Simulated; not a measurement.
# Molecular dynamics of LiH2BrO

The input (input.yaml):

```yaml
accuracy: low
crystal:
  lattice:
    - [-8.290884, 0.0, 0.0]
    - [0.0, -8.36513, 0.0]
    - [0.0, 0.0, 8.207391]
  atoms:
    - { symbol: Li, position: [0.5, 0.5, 0.0] }
    - { symbol: Li, position: [0.5, 0.5, 0.5] }
    - { symbol: Li, position: [0.0, 0.68283, 0.25] }
    - { symbol: Li, position: [0.0, 0.31717, 0.75] }
    - { symbol: H, position: [0.09479, 0.695375, 0.941266] }
    - { symbol: H, position: [0.09479, 0.304625, 0.058734] }
    - { symbol: H, position: [0.09479, 0.304625, 0.441266] }
    - { symbol: H, position: [0.09479, 0.695375, 0.558734] }
    - { symbol: H, position: [0.90521, 0.695375, 0.558734] }
    - { symbol: H, position: [0.90521, 0.304625, 0.058734] }
    - { symbol: H, position: [0.90521, 0.695375, 0.941266] }
    - { symbol: H, position: [0.90521, 0.304625, 0.441266] }
    - { symbol: Br, position: [0.251528, 0.471221, 0.25] }
    - { symbol: Br, position: [0.251528, 0.528779, 0.75] }
    - { symbol: Br, position: [0.748472, 0.471221, 0.25] }
    - { symbol: Br, position: [0.748472, 0.528779, 0.75] }
    - { symbol: O, position: [0.0, 0.74465, 0.000339] }
    - { symbol: O, position: [0.0, 0.74465, 0.499661] }
    - { symbol: O, position: [0.0, 0.25535, 0.500339] }
    - { symbol: O, position: [0.0, 0.25535, 0.999661] }
    - { symbol: Li, position: [0.0, 0.0, 0.0] }
    - { symbol: Li, position: [0.0, 0.0, 0.5] }
    - { symbol: Li, position: [0.5, 0.18283, 0.25] }
    - { symbol: Li, position: [0.5, 0.81717, 0.75] }
    - { symbol: H, position: [0.59479, 0.195375, 0.941266] }
    - { symbol: H, position: [0.59479, 0.804625, 0.058734] }
    - { symbol: H, position: [0.59479, 0.804625, 0.441266] }
    - { symbol: H, position: [0.59479, 0.195375, 0.558734] }
    - { symbol: H, position: [0.40521, 0.195375, 0.558734] }
    - { symbol: H, position: [0.40521, 0.804625, 0.058734] }
    - { symbol: H, position: [0.40521, 0.195375, 0.941266] }
    - { symbol: H, position: [0.40521, 0.804625, 0.441266] }
    - { symbol: Br, position: [0.751528, 0.971221, 0.25] }
    - { symbol: Br, position: [0.751528, 0.028779, 0.75] }
    - { symbol: Br, position: [0.248472, 0.971221, 0.25] }
    - { symbol: Br, position: [0.248472, 0.028779, 0.75] }
    - { symbol: O, position: [0.5, 0.24465, 0.000339] }
    - { symbol: O, position: [0.5, 0.24465, 0.499661] }
    - { symbol: O, position: [0.5, 0.75535, 0.500339] }
    - { symbol: O, position: [0.5, 0.75535, 0.999661] }
basis:
  ecutwfc: 150.0
kpoints:
  mp_grid: { grid: [1, 1, 1] }
hamiltonian:
  xc: pbe
  dispersion: d3bj
scf:
  occupations: { method: fermi_dirac, width: 0.05 }
  lower_state_search: "off"
  max_iter: 68
md:
  timestep: 0.5
  n_steps: 200
  ensemble: nvt_langevin
  temperature: 1500.0
  initial_velocities: maxwell_boltzmann
  seed: 867406
  friction: 0.02
```

Launched with:

```bash
$ dft run input.yaml --threads 1 --pin off --max-ram 3072MiB --backend cpu --events-out ev --progress --plain --runs-dir out
```

It starts from an unrelaxed structure (largest force component 1.98 eV/Å).

Output, in part (step lines):

```
md step     0: t =     0.00 fs  T =  1462.5 K  F+E_penalty+E_count = -28540.41066005 eV  E_kin = 7.561710 eV  (10 SCF iters)
[... lines left out ...]
```

The steps, from the saved trajectory:

```
time (fs)  T (K)  potential energy less start (eV)
      0.0   1462                             0.000
      3.0   1249                             0.788
      6.0   1234                             1.211
      9.0   1250                             1.827
     12.0   1201                             2.187
     15.0   1058                             2.927
     18.0   1075                             2.819
     21.0   1091                             2.886
     24.0   1243                             2.699
     27.0   1118                             3.043
     30.0   1182                             3.219
     33.0   1140                             3.175
     36.0   1143                             3.315
     39.0   1101                             3.851
     42.0   1210                             3.330
     45.0   1343                             3.256
     48.0   1208                             3.866
     51.0   1211                             4.152
     54.0   1105                             4.821
     57.0   1167                             4.981
     60.0   1287                             4.444
     63.0   1262                             4.925
     66.0   1277                             5.215
     69.0   1313                             4.829
     72.0   1424                             4.982
     75.0   1480                             5.069
     78.0   1558                             5.207
     81.0   1631                             5.476
     84.0   1553                             5.553
     87.0   1724                             5.006
     90.0   1605                             4.775
     93.0   1574                             4.777
     96.0   1584                             4.510
     99.0   1765                             3.956
```

The run went to its last step. A run of 0.1 ps of so small a system gives no equilibrium averages. The plane-wave cutoff is below what these datasets need, so energies and pressures aren't converged. Limits of this set-up: coarse k mesh, low accuracy level.

Mean squared displacements from the first frame to the last, about the centre of mass: Li 0.46 Å², H 0.92 Å², Br 0.24 Å², O 0.39 Å².

Last frame:

```xyz
40
Lattice="-8.2909 0.0000 0.0000 0.0000 -8.3651 0.0000 0.0000 0.0000 8.2074" Properties=species:S:1:pos:R:3
Li -4.079 -4.004 -0.220
Li -4.140 -4.477 4.586
Li 0.196 -5.053 2.635
Li 0.523 -2.407 5.996
H -0.756 -5.165 7.721
H -0.745 -2.628 0.243
H -0.835 -2.440 3.337
H -1.923 -5.897 3.199
H -9.707 -6.082 4.749
H -7.569 -2.750 0.062
H -7.607 -5.482 7.950
H -7.721 -1.907 3.192
Br -2.185 -3.921 1.907
Br -2.140 -4.386 6.148
Br -6.196 -3.735 1.688
Br -6.486 -4.412 6.094
O -0.187 -5.796 0.050
O -1.350 -6.263 3.797
O -0.219 -1.878 3.766
O -0.004 -2.069 8.136
Li -0.261 0.275 0.481
Li -0.670 -0.026 3.782
Li -4.423 -1.290 2.054
Li -4.166 -7.794 6.596
H -4.828 -1.853 7.762
H -5.031 -5.938 0.849
H -5.302 -6.960 4.252
H -4.428 -1.825 5.329
H -3.209 -2.089 4.594
H -3.654 -5.807 0.904
H -3.285 -1.588 8.097
H -3.974 -7.426 4.647
Br -6.650 -7.739 2.402
Br -6.181 -0.947 6.435
Br -2.050 -8.648 1.726
Br -1.856 0.222 6.313
O -4.134 -2.011 0.235
O -4.195 -2.245 4.431
O -4.606 -6.653 4.828
O -4.284 -6.114 8.518
```

The run took 4.6 min on 1 thread of Intel(R) Xeon(R) Platinum 8375C CPU @ 2.90GHz (Ice Lake) (shared host), peak memory 0.39 GiB.
